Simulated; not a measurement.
# ZrS2: under pressure, part 2 of 2

This session takes ZrS2 and sets out to put it under pressure.

DFT PBEsol, scalar-relativistic, plane waves, PAW.

### 4 Relaxing again at 12 GPa, on a finer mesh

What is minimised here is the enthalpy; the energy can go up as the cell is squeezed.

input.yaml reads:

```yaml
crystal:
  lattice:
    - [3.4584467346, 0.0, 0.0]
    - [-1.7292233673, 2.9951027298, 0.0]
    - [0.0, 0.0, 5.2562583957]
  atoms:
    - { symbol: Zr, position: [0.0, 0.0, 0.0] }
    - { symbol: S, position: [0.3333333333, 0.6666666667, 0.2842418036] }
    - { symbol: S, position: [0.6666666667, 0.3333333333, 0.7157581964] }
basis:
  ecutwfc: 420
kpoints:
  mp_grid: { grid: [12, 12, 8] }
hamiltonian:
  xc: pbesol
scf:
  occupations: { method: fermi_dirac, width: 0.15 }
output:
  forces: true
  stress: true
  eigenvalues: true
relax:
  adjacent_minimum: "off"
  f_tol: 0.001
  max_steps: 60
  cell: { stress_tol: 0.02, p_target: 12.0 }
```

Command:

```bash
$ dft run input.yaml --threads 1 --pin off --max-ram 3072MiB --backend cpu --events-out ev --progress --plain --runs-dir out
```

The log of the run:

```text
Warning: RAYON_NUM_THREADS=1 ignored (pool sized by the plan → 1); use --threads N
[... 7 set-up lines as earlier in the session ...]
Crystal: 3 atoms, lattice volume = 54.446 Å³
Basis set: ecut = 420 eV, 1091 PW (Γ), exchange–correlation on 48×48×72 points (8 copies of the dense FFT grid, shifted against one another)
Bands: 16, of which v1, the nominal top of the filled ones, is band 12 counted from 1 (11 counted from 0)
[... 1 set-up line as earlier in the session ...]
Space group: P-3m1 (ITA 164), of the structure as read, at distance tolerance 3.8e-5 Å
k-points: 131 of 1152
[... 10 set-up lines as earlier in the session ...]
SCF iter   1: F=—  HF=-5902.836175 eV  |F-HF|=—  |Δ(HF+E_count)|=         —  Δρ=6.38e-3  dr2=4.03e-2  ethr=1.77e-3  ⟨swp⟩=5.1  Hψ=11378  notcnv=0
preconditioner: auto → none  [metal: Δε(μ)=0.096 eV  Ē_g=8.403 eV  σ=0.150 eV  W_gap=0.16  n_scr=8 (ndim 8)  ℏωp=20.1 eV  f_vac=0.000  D(μ)=0.34/eV (n_scr^D=0)  sad-step TF]
SCF iter   2: F=—  HF=-5902.830778 eV  |F-HF|=—  |Δ(HF+E_count)|=   5.40e-3  Δρ=4.32e-3  dr2=2.14e-2  ethr=1.68e-4  ⟨swp⟩=1.0  Hψ=3144  notcnv=0
SCF iter   3: F=—  HF=-5902.826876 eV  |F-HF|=—  |Δ(HF+E_count)|=   3.90e-3  Δρ=6.19e-4  dr2=2.61e-4  ethr=8.90e-5  ⟨swp⟩=2.1  Hψ=2835  notcnv=0
SCF iter   4: F=—  HF=-5902.826883 eV  |F-HF|=—  |Δ(HF+E_count)|=   7.13e-6  Δρ=2.60e-4  dr2=1.08e-4  ethr=1.09e-6  ⟨swp⟩=2.0  Hψ=3102  notcnv=0
SCF iter   5: F=—  HF=-5902.826866 eV  |F-HF|=—  |Δ(HF+E_count)|=   1.75e-5  Δρ=8.05e-5  dr2=8.00e-6  ethr=4.49e-7  ⟨swp⟩=2.0  Hψ=2848  notcnv=0
SCF iter   6: F=—  HF=-5902.826860 eV  |F-HF|=—  |Δ(HF+E_count)|=   5.54e-6  Δρ=2.54e-5  dr2=8.91e-7  ethr=3.33e-8  ⟨swp⟩=1.9  Hψ=2407  notcnv=0
SCF iter   7: F=-5902.826860 eV  HF=-5902.826860 eV  |F-HF|=1.87e-8  |Δ(HF+E_count)|=   8.58e-8  Δρ=4.18e-6  dr2=2.40e-8  ethr=4.17e-10  ⟨swp⟩=3.2  Hψ=8337  notcnv=0
SCF 1 converged in 7 iterations: F = -5902.826860 eV  dr2 = 2.40e-8
relax step   1: F+E_penalty+E_count = -5902.82686000 eV  Δ(F+E_penalty+E_count) = +0.000e0 eV  max|allowed force component| = 4.004e-2 eV/Å  Δτ_max = 0.0000 Å  P = +11.850 GPa  Ω = 54.446 Å³  (7 SCF iters, dr2 threshold 1.00e-7 eV, accepted)
Crystal: 3 atoms, lattice volume = 54.013 Å³
Basis set: ecut = 420 eV, 1085 PW (Γ), exchange–correlation on 48×48×72 points (8 copies of the dense FFT grid, shifted against one another)
[... 2 set-up lines as earlier in the session ...]
iter 1 solved again at ethr=1.44e-5 eV; its pass at ethr=3.10e-3 eV (dr2=3.45e-3 eV) is discarded
SCF iter   1: F=—  HF=-5902.794964 eV  |F-HF|=—  |Δ(HF+E_count)|=         —  Δρ=1.24e-3  dr2=3.25e-3  ethr=1.44e-5  ⟨swp⟩=1.0  Hψ=12098  notcnv=0
preconditioner: auto → none  [metal: Δε(μ)=0.095 eV  Ē_g=8.457 eV  σ=0.150 eV  W_gap=0.16  n_scr=8 (ndim 8)  ℏωp=20.2 eV  f_vac=0.000  D(μ)=0.34/eV (n_scr^D=0)]
SCF iter   2: F=—  HF=-5902.794387 eV  |F-HF|=—  |Δ(HF+E_count)|=   5.77e-4  Δρ=4.74e-4  dr2=2.28e-4  ethr=1.35e-5  ⟨swp⟩=2.0  Hψ=2887  notcnv=0
SCF iter   3: F=—  HF=-5902.794320 eV  |F-HF|=—  |Δ(HF+E_count)|=   6.70e-5  Δρ=1.99e-4  dr2=3.20e-5  ethr=9.52e-7  ⟨swp⟩=2.0  Hψ=2902  notcnv=0
SCF iter   4: F=—  HF=-5902.794283 eV  |F-HF|=—  |Δ(HF+E_count)|=   3.76e-5  Δρ=6.02e-5  dr2=1.71e-6  ethr=1.33e-7  ⟨swp⟩=2.3  Hψ=2655  notcnv=0
iter 5 did not close the SCF: its close was put off for the readings that it lacked (scf_convergence_deferred on its scf_iter line)
SCF iter   5: F=-5902.794283 eV  HF=-5902.794283 eV  |F-HF|=1.05e-8  |Δ(HF+E_count)|=   1.39e-7  Δρ=6.98e-6  dr2=2.36e-8  ethr=7.11e-9  ⟨swp⟩=2.8  Hψ=3515  notcnv=0
SCF iter   6: F=-5902.794283 eV  HF=-5902.794283 eV  |F-HF|=1.27e-11  |Δ(HF+E_count)|=  8.69e-10  Δρ=5.90e-7  dr2=1.26e-10  ethr=9.83e-11  ⟨swp⟩=2.2  Hψ=6963  notcnv=0
SCF 2 converged in 6 iterations: F = -5902.794283 eV  dr2 = 1.26e-10
relax step   2: F+E_penalty+E_count = -5902.79428258 eV  Δ(F+E_penalty+E_count) = +3.258e-2 eV  max|allowed force component| = 4.837e-2 eV/Å  Δτ_max = 0.0116 Å  P = +12.231 GPa  Ω = 54.013 Å³  energy of the carried Pulay correction = +5.777e-5 eV  (6 SCF iters, dr2 threshold 1.12e-7 eV, rejected (line search))
Crystal: 3 atoms, lattice volume = 54.271 Å³
iter 1 solved again at ethr=4.66e-6 eV; its pass at ethr=3.10e-3 eV (dr2=1.12e-3 eV) is discarded
SCF iter   1: F=—  HF=-5902.814270 eV  |F-HF|=—  |Δ(HF+E_count)|=         —  Δρ=7.00e-4  dr2=1.05e-3  ethr=4.66e-6  ⟨swp⟩=1.0  Hψ=11911  notcnv=0
preconditioner: auto → none  [metal: Δε(μ)=0.117 eV  Ē_g=8.466 eV  σ=0.150 eV  W_gap=0.19  n_scr=8 (ndim 8)  ℏωp=20.2 eV  f_vac=0.000  D(μ)=0.31/eV (n_scr^D=0)]
SCF iter   2: F=—  HF=-5902.814081 eV  |F-HF|=—  |Δ(HF+E_count)|=   1.90e-4  Δρ=2.72e-4  dr2=7.79e-5  ethr=4.37e-6  ⟨swp⟩=2.0  Hψ=2886  notcnv=0
SCF iter   3: F=—  HF=-5902.814042 eV  |F-HF|=—  |Δ(HF+E_count)|=   3.89e-5  Δρ=1.11e-4  dr2=9.57e-6  ethr=3.24e-7  ⟨swp⟩=2.0  Hψ=2900  notcnv=0
SCF iter   4: F=—  HF=-5902.814041 eV  |F-HF|=—  |Δ(HF+E_count)|=   2.45e-7  Δρ=3.23e-5  dr2=4.33e-7  ethr=3.99e-8  ⟨swp⟩=2.5  Hψ=2864  notcnv=0
SCF iter   5: F=—  HF=-5902.814040 eV  |F-HF|=—  |Δ(HF+E_count)|=   1.06e-6  Δρ=3.45e-6  dr2=4.41e-9  ethr=1.80e-9  ⟨swp⟩=2.8  Hψ=3596  notcnv=0
SCF iter   6: F=—  HF=-5902.814040 eV  |F-HF|=—  |Δ(HF+E_count)|=  6.97e-10  Δρ=3.14e-7  dr2=3.14e-11  ethr=1.84e-11  ⟨swp⟩=2.5  Hψ=3422  notcnv=0
SCF iter   7: F=-5902.814040 eV  HF=-5902.814040 eV  |F-HF|=9.09e-13  |Δ(HF+E_count)|=  1.09e-11  Δρ=6.44e-8  dr2=8.10e-13  ethr=1.00e-12  ⟨swp⟩=5.8  Hψ=9330  notcnv=0
SCF 3 converged in 7 iterations: F = -5902.814040 eV  dr2 = 8.10e-13
relax step   3: F+E_penalty+E_count = -5902.81404039 eV  Δ(F+E_penalty+E_count) = +1.282e-2 eV  max|allowed force component| = 1.333e-3 eV/Å  Δτ_max = 0.0048 Å  P = +11.986 GPa  Ω = 54.271 Å³  energy of the carried Pulay correction = +2.336e-5 eV  (7 SCF iters, accepted)
Crystal: 3 atoms, lattice volume = 54.258 Å³
iter 1 solved again at ethr=6.94e-9 eV; its pass at ethr=3.10e-3 eV (dr2=1.67e-6 eV) is discarded
SCF iter   1: F=—  HF=-5902.813129 eV  |F-HF|=—  |Δ(HF+E_count)|=         —  Δρ=2.82e-5  dr2=1.63e-6  ethr=6.94e-9  ⟨swp⟩=3.0  Hψ=13501  notcnv=0
preconditioner: auto → none  [metal: Δε(μ)=0.105 eV  Ē_g=8.458 eV  σ=0.150 eV  W_gap=0.17  n_scr=8 (ndim 8)  ℏωp=20.2 eV  f_vac=0.000  D(μ)=0.32/eV (n_scr^D=0)]
SCF iter   2: F=—  HF=-5902.813112 eV  |F-HF|=—  |Δ(HF+E_count)|=   1.71e-5  Δρ=1.14e-5  dr2=1.38e-7  ethr=6.80e-9  ⟨swp⟩=2.0  Hψ=2890  notcnv=0
SCF iter   3: F=—  HF=-5902.813112 eV  |F-HF|=—  |Δ(HF+E_count)|=   3.87e-8  Δρ=4.30e-6  dr2=1.13e-8  ethr=5.77e-10  ⟨swp⟩=2.0  Hψ=2956  notcnv=0
iter 4 did not close the SCF: its close was put off for the readings that it lacked (scf_convergence_deferred on its scf_iter line)
SCF iter   4: F=-5902.813112 eV  HF=-5902.813112 eV  |F-HF|=1.82e-11  |Δ(HF+E_count)|=   1.77e-9  Δρ=1.23e-6  dr2=4.57e-10  ethr=4.70e-11  ⟨swp⟩=2.6  Hψ=3165  notcnv=0
iter 5 did not close the SCF: its close was put off for the readings that it lacked (scf_convergence_deferred on its scf_iter line)
SCF iter   5: F=-5902.813112 eV  HF=-5902.813112 eV  |F-HF|=2.73e-12  |Δ(HF+E_count)|=  7.73e-11  Δρ=1.47e-7  dr2=7.31e-12  ethr=1.90e-12  ⟨swp⟩=2.5  Hψ=3553  notcnv=0
SCF iter   6: F=-5902.813112 eV  HF=-5902.813112 eV  |F-HF|=9.09e-13  |Δ(HF+E_count)|=    0.00e0  Δρ=2.96e-8  dr2=3.48e-13  ethr=1.00e-12  ⟨swp⟩=2.0  Hψ=5803  notcnv=0
SCF 4 converged in 6 iterations: F = -5902.813112 eV  dr2 = 3.48e-13
relax step   4: F+E_penalty+E_count = -5902.81311229 eV  Δ(F+E_penalty+E_count) = +9.281e-4 eV  max|allowed force component| = 2.015e-4 eV/Å  Δτ_max = 0.0003 Å  P = +12.004 GPa  Ω = 54.258 Å³  energy of the carried Pulay correction = +2.502e-5 eV  (6 SCF iters, dr2 threshold 1.26e-9 eV, accepted)
Initial wavefunctions: pseudopotential atomic-orbital guess (no wavefunctions were taken with the density)
iter 1 solved again at ethr=2.68e-7 eV; its pass at ethr=3.10e-3 eV (dr2=6.44e-5 eV) is discarded
SCF iter   1: F=—  HF=-5902.813104 eV  |F-HF|=—  |Δ(HF+E_count)|=         —  Δρ=3.03e-6  dr2=1.25e-9  ethr=2.68e-7  ⟨swp⟩=2.6  Hψ=16395  notcnv=0
eigensolver tolerance schedule: the retry pair's looser diagonalisation over-reported the residual by 51348.45 of it (diagonalisation noise at an unbounded share of the residual, at the tolerance the schedule requests for it); recorded, not acted on — ethr = c·dr2/N_el stays at c = 1.0e-1
preconditioner: auto → none  [metal: Δε(μ)=0.106 eV  Ē_g=8.458 eV  σ=0.150 eV  W_gap=0.17  n_scr=8 (ndim 8)  ℏωp=20.2 eV  f_vac=0.000  D(μ)=0.32/eV (n_scr^D=0)]
SCF iter   2: F=—  HF=-5902.813087 eV  |F-HF|=—  |Δ(HF+E_count)|=   1.67e-5  Δρ=1.86e-6  dr2=6.12e-10  ethr=5.23e-12  ⟨swp⟩=3.4  Hψ=5398  notcnv=0
SCF iter   3: F=—  HF=-5902.813087 eV  |F-HF|=—  |Δ(HF+E_count)|=  9.19e-11  Δρ=1.18e-6  dr2=1.30e-10  ethr=2.55e-12  ⟨swp⟩=2.1  Hψ=2836  notcnv=0
SCF iter   4: F=—  HF=-5902.813087 eV  |F-HF|=—  |Δ(HF+E_count)|=  1.56e-10  Δρ=2.04e-7  dr2=4.93e-11  ethr=1.00e-12  ⟨swp⟩=2.0  Hψ=3084  notcnv=0
iter 5 did not close the SCF: its close was put off for the readings that it lacked (scf_convergence_deferred on its scf_iter line)
SCF iter   5: F=-5902.813087 eV  HF=-5902.813087 eV  |F-HF|=3.64e-12  |Δ(HF+E_count)|=  1.27e-11  Δρ=7.91e-8  dr2=4.28e-12  ethr=1.00e-12  ⟨swp⟩=1.3  Hψ=2346  notcnv=0
SCF iter   6: F=-5902.813087 eV  HF=-5902.813087 eV  |F-HF|=9.09e-13  |Δ(HF+E_count)|=  1.82e-12  Δρ=2.23e-8  dr2=2.56e-13  ethr=1.00e-12  ⟨swp⟩=4.0  Hψ=8290  notcnv=0
SCF 5 converged in 6 iterations: F = -5902.813087 eV  dr2 = 2.56e-13
relax step   5: F+E_penalty+E_count = -5902.81308699 eV  Δ(F+E_penalty+E_count) = +2.530e-5 eV  max|allowed force component| = 2.241e-4 eV/Å  Δτ_max = 0.0000 Å  P = +12.003 GPa  Ω = 54.258 Å³  stress off target by 7.04e-3 GPa  SCF on the basis re-selected at this cell (its energy is not comparable with the rows above)  (6 SCF iters)
basis re-selected at this cell: Δ(F+E_penalty+E_count) = +2.530e-5 eV, ΔP = -0.000 GPa vs the last step (what re-selecting the basis moved, of the pressure what is left beyond the Pulay correction that the steps carried, after the strain that the cell walked since its last selection, with what the two solves' SCF thresholds leave and, on support functions, any second-order correction that the steps lacked; it is no measure of the basis error at this ecutwfc). This SCF's stress stands 7.04e-3 GPa from its target on what of the cell is left free (relax.cell.stress_tol is 2.00e-2 GPa) and its largest allowed force component is 2.24e-4 eV/Å (relax.f_tol is 1.00e-3 eV/Å): within both
SCF converged after 6 iterations
Free energy (F): -5902.813087 eV
Harris-Foulkes:  -5902.813087 eV  (|F-HF|=9.09e-13)
Internal energy: -5902.785815 eV  (E = F + TS)
E sigma→0 (E₀):  -5902.799451 eV
Entropy (-TS):   -0.027272 eV (-9.091 meV/atom)
Fermi energy:    10.691957 eV
--- Per-component energies (eV) ---
  E_band       = -88.922524
  E_kinetic    = 554.545724
  E_local      = -979.142059  (includes V_loc(G=0)·N_el)
  E_nonlocal   = 137.478776
  E_hartree    = 329.750406
  E_xc         = -356.626178
  E_vxc        = -370.222872  (∫ρ·V_xc dr)
  E_paw        = -4068.180514  (= ΣΔE_a)
  E_vpaw       = -91.082930  (= ΣTr[D̂ρ^β])
  E_aug_tail   = 0.000025  (compensation charges beyond the density's cutoff)
  E_ewald      = -1520.901613
  E_core_change = 0.289619  (= ΣΔE_core)
  E_smearing   = -0.027272  (= −TS)
  E_closure    = 0.000000  (closes the sum)
  Σ components = -5902.813087   (vs F -5902.813087, Δ=0.00e0)
--- Forces (eV/Å), atoms counted from 1 ---
  atom   1  Zr     0.00000000    -0.00000000     0.00000000
  atom   2  S      0.00000000     0.00000000     0.00022410
  atom   3  S     -0.00000000    -0.00000000    -0.00022410
  max |Σ_I F_I| component: 1.36e-31 eV/Å
--- Stress (GPa, compression-positive) ---
       12.001310      -0.000000      -0.000000
        0.000000      12.001310      -0.000000
       -0.000000      -0.000000      12.007038
  P = ⅓ Tr σ = 12.0032 GPa (120.032 kbar)
--- Band table (eV; the first three rows and the last of 131) ---
  k-point 0: bands = ["-38.0355", "-16.2669", "-15.9858", "-15.9858", "-3.4618", "-0.8258", "4.6316", "7.4836", "7.4836", "10.5277", "10.5277", "11.1154", "12.0744", "12.0744", "12.3298", "14.8005"]
  k-point 1: bands = ["-38.0355", "-16.2678", "-15.9857", "-15.9857", "-3.3882", "-0.9802", "4.8555", "7.5083", "7.5083", "10.4293", "10.4293", "10.5667", "12.0527", "12.0527", "12.6013", "14.9798"]
  k-point 2: bands = ["-38.0355", "-16.2702", "-15.9857", "-15.9857", "-3.1726", "-1.3730", "5.4579", "7.5722", "7.5722", "9.5525", "10.2063", "10.2063", "11.9973", "11.9973", "12.8718", "15.4328"]
  k-point 130: bands = ["-37.9850", "-16.3298", "-16.3298", "-16.1317", "-1.4240", "-1.4240", "5.9458", "5.9458", "7.1943", "7.2506", "8.4349", "8.4349", "13.0619", "13.0619", "13.2451", "17.1456"]
--- Relaxed structure (4 steps of the walk, 3 accepted, 1 SCFs on fresh bases) ---
  F+E_penalty+E_count = -5902.81308699 eV   max|allowed force component| = 2.241e-4 eV/Å   (the final SCF, on the basis selected at the relaxed cell)
  cell:  # Å, volume = 54.2583 Å³
    - [3.4530479127798017, 4.686340087664181e-33, -7.286030819479767e-19]
    - [-1.7265239563899009, 2.9904272129521403, 3.643015409739859e-19]
    - [-1.1073543589111338e-18, -1.2108165238910178e-32, 5.254489537099575]
  atoms:
    - { symbol: Zr, position: [3.446583251986385e-35, -4.15846026764268e-36, 5.500501641357461e-20] }
    - { symbol: S, position: [0.3333333333333333, 0.6666666666666666, 0.28520729674729783] }
    - { symbol: S, position: [0.6666666666666666, 0.3333333333333333, 0.7147927032527022] }
```

Run time: 18 s. Hardware: 1 thread of Intel Xeon 6975P-C (Granite Rapids), shared host; peak memory 0.48 GiB.

Relaxation path:

| step | energy from step 1 (eV/cell) | largest force component (eV/Å) | pressure (GPa) | volume (Å³) |
| --- | --- | --- | --- | --- |
| 1 | 0.0000 | 0.0400 | 11.85 | 54.45 |
| 2 | 0.0326 | 0.0484 | 12.23 | 54.01 |
| 3 | 0.0128 | 0.0013 | 11.99 | 54.27 |
| 4 | 0.0137 | 0.0002 | 12.00 | 54.26 |
| 5 | 0.0138 | 0.0002 | 12.00 | 54.26 |

Step 1 is the start. Step 5 repeats the geometry before it on a plane-wave basis chosen anew for that cell, so its energy need not be comparable with the rows above. Step 2 was tried and not accepted.

«Before» is this run's own start.

|  | before | after | change |
| --- | --- | --- | --- |
| a (Å) | 3.458 | 3.453 | -0.2 % |
| b (Å) | 3.458 | 3.453 | -0.2 % |
| c (Å) | 5.256 | 5.254 | 0.0 % |
| volume (Å³/atom) | 18.15 | 18.09 | -0.3 % |
| shortest distance (Å) | 2.494 | 2.494 | 0.0 % |
| space group (0.01 Å) | P-3m1 | P-3m1 | same |

Forces and stress were held to the start's 12 operations: a distortion of lower symmetry was not tested.

### 5 Changing settings: mp_grid.shift [0.5, 0.5, 0.5]

input.yaml reads:

```yaml
crystal:
  lattice:
    - [3.4530479128, 0.0, 0.0]
    - [-1.7265239564, 2.990427213, 0.0]
    - [0.0, 0.0, 5.2544895371]
  atoms:
    - { symbol: Zr, position: [0.0, 0.0, 0.0] }
    - { symbol: S, position: [0.3333333333, 0.6666666667, 0.2852072967] }
    - { symbol: S, position: [0.6666666667, 0.3333333333, 0.7147927033] }
basis:
  ecutwfc: 420
kpoints:
  mp_grid: { grid: [12, 12, 8], shift: [0.5, 0.5, 0.5] }
hamiltonian:
  xc: pbesol
scf:
  occupations: { method: fermi_dirac, width: 0.15 }
output:
  forces: true
  eigenvalues: true
  stress: true
```

Command:

```bash
$ dft run input.yaml --threads 1 --pin off --max-ram 3072MiB --backend cpu --events-out ev --progress --plain --runs-dir out
```

The log of the run, shortened:

```text
Warning: crystal.symmetry: narrowed to the stabiliser of the k-point mesh — unitary ops 12 → 4; excluded 8 operations that carry a point of the 12×12×8 mesh (shift [0.5, 0.5, 0.5]) off the mesh (the run samples exactly the mesh kpoints.mp_grid names, as under crystal.symmetry.detect: [...]
Warning: RAYON_NUM_THREADS=1 ignored (pool sized by the plan → 1); use --threads N
[...]
[... 4 set-up lines as earlier in the session ...]
[...]
Crystal: 3 atoms, lattice volume = 54.258 Å³
Basis set: ecut = 420 eV, 1085 PW (Γ), exchange–correlation on 48×48×72 points (8 copies of the dense FFT grid, shifted against one another)
Bands: 16, of which v1, the nominal top of the filled ones, is band 12 counted from 1 (11 counted from 0)
Symmetry: 4 space group operations
k-points: 312 of 1152
[...]
SCF iter   1: F=—  HF=-5902.822875 eV  |F-HF|=—  |Δ(HF+E_count)|=         —  Δρ=6.47e-3  dr2=4.14e-2  ethr=1.77e-3  ⟨swp⟩=5.1  Hψ=27167  notcnv=0
[...]
SCF iter   7: F=-5902.813192 eV  HF=-5902.813192 eV  |F-HF|=2.12e-8  |Δ(HF+E_count)|=   1.16e-7  Δρ=4.13e-6  dr2=2.63e-8  ethr=4.17e-10  ⟨swp⟩=3.4  Hψ=20126  notcnv=0
[...]
SCF converged after 7 iterations
Free energy (F): -5902.813192 eV
[...]
E sigma→0 (E₀):  -5902.799670 eV
Entropy (-TS):   -0.027045 eV (-9.015 meV/atom)
Fermi energy:    10.700471 eV
[...]
--- Forces (eV/Å), atoms counted from 1 ---
  atom   1  Zr     0.00000000     0.00000000     0.00000000
  atom   2  S     -0.00065543     0.00037842    -0.00006286
  atom   3  S      0.00065543    -0.00037842     0.00006286
[...]
--- Stress (GPa, compression-positive) ---
       11.996525       0.005193      -0.005281
        0.005193      12.002522       0.003049
       -0.005281       0.003049      11.999547
  P = ⅓ Tr σ = 11.9995 GPa (119.995 kbar)
--- Band table (eV; the first three rows and the last of 312) ---
  k-point 0: bands = ["-38.0331", "-16.2609", "-16.0121", "-15.9913", "-3.3716", "-0.8904", "4.7796", "7.4280", "7.5310", "9.9887", "10.2836", "10.8424", "12.1575", "12.1949", "12.5238", "14.7556"]
[...]
```

Wall time 7.3 s (1 thread of Intel Xeon 6975P-C (Granite Rapids), shared host); peak memory 0.56 GiB.

| run | ending | energy change | pressure (GPa) | gap (eV) | force (eV/Å) | cycles | time |
| --- | --- | --- | --- | --- | --- | --- | --- |
| step 4 | converged | 0 | 12.0 | 0.00 | 0.00 | 32 | 18 s |
| variant | converged | 0.0 meV/atom | 12.0 | 0.00 | 0.00 | 7 | 7.3 s |

Changing the k-point mesh leaves the energy as it was (0.0 meV/atom).

### 6 Phonons at Γ at 12 GPa

input.yaml reads:

```yaml
crystal:
  lattice:
    - [3.4530479128, 0.0, 0.0]
    - [-1.7265239564, 2.990427213, 0.0]
    - [0.0, 0.0, 5.2544895371]
  atoms:
    - { symbol: Zr, position: [0.0, 0.0, 0.0] }
    - { symbol: S, position: [0.3333333333, 0.6666666667, 0.2852072967] }
    - { symbol: S, position: [0.6666666667, 0.3333333333, 0.7147927033] }
basis:
  ecutwfc: 420
kpoints:
  mp_grid: { grid: [12, 12, 8] }
hamiltonian:
  xc: pbesol
scf:
  occupations: { method: fermi_dirac, width: 0.15 }
output:
  eigenvalues: true
phonons:
  method: dfpt
  eigenvectors: true
```

Command:

```bash
$ dft run input.yaml --threads 1 --pin off --max-ram 3072MiB --backend cpu --events-out ev --progress --plain --runs-dir out
```

The log of the run, shortened:

```text
Warning: RAYON_NUM_THREADS=1 ignored (pool sized by the plan → 1); use --threads N
[...]
[... 4 set-up lines as earlier in the session ...]
[...]
Crystal: 3 atoms, lattice volume = 54.258 Å³
Basis set: ecut = 420 eV, 1085 PW (Γ), exchange–correlation on 48×48×72 points (8 copies of the dense FFT grid, shifted against one another)
Bands: 16, of which v1, the nominal top of the filled ones, is band 12 counted from 1 (11 counted from 0)
[... 1 set-up line as earlier in the session ...]
k-points: 320 of 1152 (irreducible under 2 space group operations, time reversal used)
[...]
SCF iter   1: F=—  HF=-5902.822681 eV  |F-HF|=—  |Δ(HF+E_count)|=         —  Δρ=6.46e-3  dr2=4.12e-2  ethr=1.77e-3  ⟨swp⟩=5.1  Hψ=27735  notcnv=0
[...]
Free energy (F): -5902.813087 eV
[...]
E sigma→0 (E₀):  -5902.799451 eV
Entropy (-TS):   -0.027272 eV (-9.091 meV/atom)
Fermi energy:    10.691957 eV
[...]
--- Band table (eV; the first three rows and the last of 320) ---
  k-point 0: bands = ["-38.0355", "-16.2669", "-15.9858", "-15.9858", "-3.4618", "-0.8258", "4.6316", "7.4836", "7.4836", "10.5277", "10.5277", "11.1154", "12.0744", "12.0744", "12.3298", "14.8005"]
[...]
--- Phonons (Γ-DFPT): 4 representative perturbations + reference, on 320 of 1152 k-points (Σ response iterations 12) ---
  k mesh reduced under 2 symmetry operations, with k and −k counted as one. Each operation leaves every solved perturbation unchanged. A smaller set is not used because it would not reduce the number of displacements times k-points to solve
  ASR residual: 3.053e-4 → 0.000e0 eV/Å²; symmetrization residual: 3.007e-6 eV/Å²
  ASR residual per site (eV/Å²): 3.05e-4 4.23e-5 4.23e-5
  Γ frequencies (cm⁻¹): 0.00 0.00 0.00 200.06 200.06 265.12 265.12 367.88 369.84
  non-analytic LO–TO correction: not included (Born effective charges unavailable; polar crystals: no LO–TO splitting at Γ)
```

Wall time 55 s (1 thread of Intel Xeon 6975P-C (Granite Rapids), shared host); peak memory 1.2 GiB.

Optical levels at the zone centre, without the three acoustic modes (i: imaginary):

| cm⁻¹ | THz | modes |
| --- | --- | --- |
| 200 | 6.00 | 2 |
| 265 | 7.95 | 2 |
| 368 | 11.03 | 1 |
| 370 | 11.09 | 1 |

### 7 The pressures side by side

– marks what wasn't computed in this session; modes, where two pressures or more have them, stand by rank, without the LO field. With fixed occupations a gap that closes under pressure can go unseen.

|  | 0 GPa | 12 GPa |
| --- | --- | --- |
| volume (Å³/atom) | 22.36 | 18.09 |
| gap on the mesh (eV) | 0.77 | 0.00 |

### 8 Summary of results

What follows sums up all 2 parts.

| quantity | value |
| --- | --- |
| optical modes at Γ at 12 GPa | 200 to 370 cm⁻¹ |
| volume at 12 GPa | 0.809 of that at rest |
| step 3, run with symmetry.detect false (against step 2) | 0.0 meV/atom |
| step 5, run with mp_grid.shift [0.5, 0.5, 0.5] (against step 4) | 0.0 meV/atom |

What this shows: At 12 GPa the volume is 19.1 % smaller. The gap on the mesh closes. Other phases may be more stable at such pressures. In a metal such response values depend on mesh and smearing, which were not converged here.

These are semilocal Kohn-Sham gaps, which aren't the measured quantity. Such gaps usually fall short of the measured ones.
